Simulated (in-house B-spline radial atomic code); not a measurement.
# As⁵⁺: convergence of RPA and G0W0 with the partial waves of the empty states

How many partial waves does As⁵⁺ need? The cut on the empty states is raised step by step on a r2SCAN start.

Program: an in-house B-spline radial atomic code, version 1. Level of theory: RPA, second order, AC-SOSEX and G0W0 (contour deformation) on a scalar-relativistic mean field, all electrons; no spin-orbit coupling, Breit or QED terms, no two-electron picture change. These are calculated values, not measurements, unless marked.

## 1. The atom as given

* element: arsenic (Z = 33)
* charge: +5
* electrons: 28
* configuration: [Ar] 3d10
* Hamiltonian: scalar-relativistic (spin-free one-electron X2C), finite nucleus
* values of lmax: 4, 5, 6, 7, 8, 9, 10, 11

The outer shells:

As5+
```
[Ar] core
3d [↑↓][↑↓][↑↓][↑↓][↑↓]
```

## 2. Lmax = 4

Settings, as recorded:

```ini
Z = 33
electrons = 28.0
configuration = [Ar] 3d10
hamiltonian = x2c
method = r2scan
lmax = 4
rms_radius = 4.0968
spin_polarised = False
box_radius = 10.43
intervals = 67
```

On the command line:

```
python run_gw.py task.json out
```

The settings of every run stand in task.json; they run in order.

The runs that follow: Lmax = 5; Lmax = 6; Lmax = 7; Lmax = 8; Lmax = 9; Lmax = 10; Lmax = 11.

**Question.** What will these runs give? Wanted: highest level, mean field; highest level, G0W0; RPA correlation energy; RPA+SOSEX.

The runs gave:

| quantity | value |
| --- | --- |
| highest level, mean field (range over the runs) | -107.98 eV |
| highest level, G0W0 (range over the runs) | -121.42 to -121.15 eV |
| RPA correlation energy | -2.136 to -2.111 hartree |
| RPA+SOSEX | -1.4849 to -1.4612 hartree |
| measured ionisation energy (3d shell) | 121.19 ± 0.06 eV (NIST Atomic Spectra Database, ionization energies) |
| G0W0 removal energy less that value | -0.0357 to +0.233 eV |

At lmax = 4 the plain sum holds 88.3 % of the last extrapolated value, at lmax = 11 it holds 99.4 %. With the tail added, the runs differ from the last by up to 1.2 %, and from lmax = 8 on all values lie within 0.5 % of the last; the plain sum reaches 99 % at lmax = 10. The extrapolated value still moves by 1.0 millihartree in the last step. The G0W0 level varies by 0.27 eV over the range. The time rises from 1.2 s to 2 s. At the highest cut G0W0 misses the measured ionisation energy, 121.19 ± 0.06 eV, by +0.199 eV (+0.16 %). Without spin-orbit coupling the level is the average over j, while the tabulated threshold takes the electron from j = 5/2, which is bound less; that pushes the computed values up by a part of the shell's splitting.

**Sources of the measured values.**

NIST Atomic Spectra Database, ionization energies reports: ionisation energy of As⁵⁺ 121.19 ± 0.06 eV.

Timing: 8 timed runs behind this needed 1.2 to 2 s of wall time each (median 1.6 s), on one thread (processor not recorded).
